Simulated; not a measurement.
**InH3+ (doublet): one geometry, many settings at distance In1–H3 = 2.011 Å**

What do other methods and options give for InH3+ (doublet) at this geometry, and how long do they take?

Computed with an electronic-structure code, Gaussian basis. Level: the settings change from run to run.

39 further runs of the same task are left out: 21 for a known fault of the program, 15 that didn't finish, 3 set aside as unsound or not needed.

### 1 What is computed

The geometry derives from a PBE0/def2-TZVP stationary point (not a proven minimum). One bond is set to the value named and the two fragments are kept rigid. No spin-orbit coupling is included. Elements past krypton take def2 core potentials.

4 atoms, charge 1, spin multiplicity 2.

Atoms are counted from 1 here; the program's logs count them from 0.

Bond lengths: In1–H3 2.011 Å, In1–H4 1.668 Å. Angles: H3–In1–H4 174.7°.

### 2 BCCD(T) on ROHF/def2-SVP

in.yaml

```yaml
crystal:
  periodic: [false, false, false]
  atoms:
    - {symbol: In, position_ang: [0.000000, -0.018570, 0.003474]}
    - {symbol: H, position_ang: [0.000000, 2.333269, -0.065514]}
    - {symbol: H, position_ang: [0.000000, -0.169831, -2.001829]}
    - {symbol: H, position_ang: [0.000000, -0.048116, 1.671596]}
basis:
  gaussian: {orbitals: def2-SVP}
total_charge: 1
magnetization: {spin_polarized: false, initial_magnetization: 1}
correlation: {method: bccd_t, electrons: outside_noble_gas, diis_vectors: 2}
```

Run with:

```console
dft run in.yaml --threads 1 --pin off --events-out ev --progress --plain --max-ram 2393MiB
```

Log, shortened:

```text
Functional definition: HF
  name "HF"
  cite "Fock, Z. Phys. 61, 126 (1930) doi:10.1007/BF01340294"
  parent pbe
[...]
492 factors; integrals over basis functions are off by at most 6.8e-4 eV
[...]
mean field -5185.58638735 eV, -190.5667848186 hartree, gradient 2.7e-6 eV, S^2 0.750000; 0 other end points of the search recorded, 0 dependent functions left out
9 core orbitals not correlated: weight in the atoms' cores, before any rotation towards them, 0.995 or more for the frozen orbitals, at most 0.003 for the correlated occupied ones
reference -5185.58638735 eV, -190.5667848186 hartree; 3, 2 occupied and 29, 30 virtual orbitals, 492 factors
second order -1.34555012 eV of doubles, -0.00600384 eV of singles
cycle   1  -1.68139798 eV  change   -3.3e-1 eV  update   5.7e-2
[...]
cycle  18  -1.87656568 eV  change   -9.7e-7 eV  update   5.0e-6
perturbative correction -0.02744927 eV, -0.0010087419 hartree
Total energy: -5187.49040230 eV, -190.6367560772 hartree
```

Wall time 0.94 s (1 thread of Intel Xeon 6975P-C, shared host).

From the report: correlation -1.9040 eV; largest double amplitude 0.11.

### 3 NEVPT4(SD)(3,2)/def2-SVP

in.yaml, as its differences from that of step 2:

```diff
@@ -11,2 +11,2 @@
 magnetization: {spin_polarized: false, initial_magnetization: 1}
-correlation: {method: bccd_t, electrons: outside_noble_gas, diis_vectors: 2}
+correlation: {method: fic_nevpt4_sd, electrons: outside_noble_gas, active_space: {window: {electrons: 3, orbitals: 2}}}
```

Launched as before.

Log:

```text
Functional definition: HF
  name "HF"
  cite "Fock, Z. Phys. 61, 126 (1930) doi:10.1007/BF01340294"
  parent pbe
  exchange = exact_x
  correlation = 0
492 factors; integrals over basis functions are off by at most 6.8e-4 eV
mean field evaluation 1: about -5184.6076 eV, gradient 7.9e0 eV
mean field evaluation 2: about -5184.6222 eV, gradient 7.9e0 eV
mean field evaluation 4: about -5185.5838 eV, gradient 6.3e-1 eV
mean field evaluation 8: about -5185.5861 eV, gradient 1.7e-1 eV
mean field -5185.58638735 eV, -190.5667848186 hartree, gradient 2.7e-6 eV, S^2 0.750000; 0 other end points of the search recorded, 0 dependent functions left out
reference -5185.58638735 eV, -190.5667848186 hartree; 12, 11 occupied and 29, 30 virtual orbitals, 492 factors
state -5185.58638735 eV, -190.5667848186 hartree
state -5185.58638735 eV, -190.5667848186 hartree; corrected -5187.35322672 eV, -190.6317149676 hartree
WARN: 1 active orbitals are nearly empty or full. The corrections depend on them more than the energy does, and are more stable in an active space without them
Total energy: -5187.35322672 eV, -190.6317149676 hartree
```

It took 0.63 s on 1 thread of Intel Xeon 6975P-C, shared host.

From the report: 2 determinants; active occupations 2.00, 1.00. The report marks this result as in doubt.

### 4 CASSCF(1,8)/def2-SVP

in.yaml, as its differences from that of step 3:

```diff
@@ -11,2 +11,3 @@
 magnetization: {spin_polarized: false, initial_magnetization: 1}
-correlation: {method: fic_nevpt4_sd, electrons: outside_noble_gas, active_space: {window: {electrons: 3, orbitals: 2}}}
+correlation: {active_space: {window: {electrons: 1, orbitals: 8}}}
+accuracy: high
```

Launched as before.

Log:

```text
Functional definition: HF
  name "HF"
  cite "Fock, Z. Phys. 61, 126 (1930) doi:10.1007/BF01340294"
  parent pbe
  exchange = exact_x
  correlation = 0
957 factors; integrals over basis functions are off by at most 2.9e-9 eV
mean field evaluation 1: about -5184.6184 eV, gradient 7.9e0 eV
mean field evaluation 2: about -5184.6228 eV, gradient 7.9e0 eV
mean field evaluation 4: about -5185.5844 eV, gradient 6.3e-1 eV
mean field evaluation 8: about -5185.5865 eV, gradient 7.4e-4 eV
mean field -5185.58645233 eV, -190.5667872064 hartree, gradient 2.8e-8 eV, S^2 0.750000; 0 other end points of the search recorded, 0 dependent functions left out
reference -5185.58645233 eV, -190.5667872064 hartree; 12, 11 occupied and 29, 30 virtual orbitals, 957 factors
state -5185.58645233 eV, -190.5667872064 hartree
Total energy: -5185.58645233 eV, -190.5667872064 hartree
```

It took 3.1 s on 1 thread of Intel Xeon 6975P-C, shared host.

From the report: 8 determinants; active occupations 1.00, 0.00, 0.00, 0.00, 0.00, 0.00, 0.00, 0.00. 

### 5 CISD/def2-TZVP

in.yaml, as its differences from that of step 4:

```diff
@@ -8,6 +8,7 @@
 basis:
-  gaussian: {orbitals: def2-SVP}
+  gaussian: {orbitals: def2-TZVP}
 total_charge: 1
 magnetization: {spin_polarized: false, initial_magnetization: 1}
-correlation: {active_space: {window: {electrons: 1, orbitals: 8}}}
-accuracy: high
+hamiltonian: {pseudopotentials: {relativity: none}}
+correlation: {active_space: {ras: {orbitals: [7, 1, 56], electrons: 15, max_holes: 2, max_particles: 2}, fixed_orbitals: true}}
+output: {forces: true}
```

The command is unchanged.

Log, shortened:

```text
Functional definition: HF
  name "HF"
  cite "Fock, Z. Phys. 61, 126 (1930) doi:10.1007/BF01340294"
  parent pbe
[...]
637 factors; integrals over basis functions are off by at most 9.4e-4 eV
[...]
mean field -5185.81435754 eV, -190.5751625685 hartree, gradient 2.8e-6 eV, S^2 0.750000; 0 other end points of the search recorded, 0 dependent functions left out
reference -5185.81435754 eV, -190.5751625685 hartree; 12, 11 occupied and 56, 57 virtual orbitals, 637 factors
state -5192.72804042 eV, -190.8292357280 hartree
[...]
Total energy: -5192.72804042 eV, -190.8292357280 hartree
Atom 0 at     0.000000    -0.018570     0.003474 Å, force    -0.000000    -0.270713    -2.841420 eV/Å
Atom 1 at     0.000000     2.333269    -0.065514 Å, force    -0.000000     0.086402    -0.021834 eV/Å
Atom 2 at     0.000000    -0.169831    -2.001829 Å, force    -0.000000     0.212203     2.810418 eV/Å
Atom 3 at     0.000000    -0.048116     1.671596 Å, force     0.000000    -0.027891     0.052836 eV/Å
Dipole moment:     0.000000     0.164128     0.002293 e Å
```

Run time: 25 s. Hardware: 1 thread of Intel Xeon 6975P-C, shared host; peak memory 0.75 GiB.

From the report: 203,642 determinants.

### 6 The runs in one table

Where basis and cores are those of an earlier FCI/def2-SVP run (-5187.5024 eV), and the state is the same kind, the miss against it is given. † marks a result that the program doubts.

```csv
level,correlated,functions,energy (eV),from FCI (meV),time
BCCD(T) on ROHF/def2-SVP,outside noble gas,41,-5187.4904,12.0,0.94 s
"NEVPT4(SD)(3,2)/def2-SVP †",outside noble gas,41,-5187.3532,149.2,0.63 s
"CASSCF(1,8)/def2-SVP",,41,-5185.5865,1916.0,3.1 s
CISD/def2-TZVP,valence,68,-5192.7280,,25 s
```

### 7 Outcome

| quantity | value |
| --- | --- |
| runs | 4 |
| quickest | NEVPT4(SD)(3,2)/def2-SVP †, 0.63 s |
| slowest | CISD/def2-TZVP, 25 s |

In words: Total energies in different bases, with other cores or another treatment of relativity can't be set against each other. CISD/def2-TZVP took 40 times as long as NEVPT4(SD)(3,2)/def2-SVP †; the jobs differ in more than the method. Among the correlated runs with a miss given, it spans +12 to +149 meV. Hartree-Fock, CASSCF and CASCI lack dynamic correlation by design.
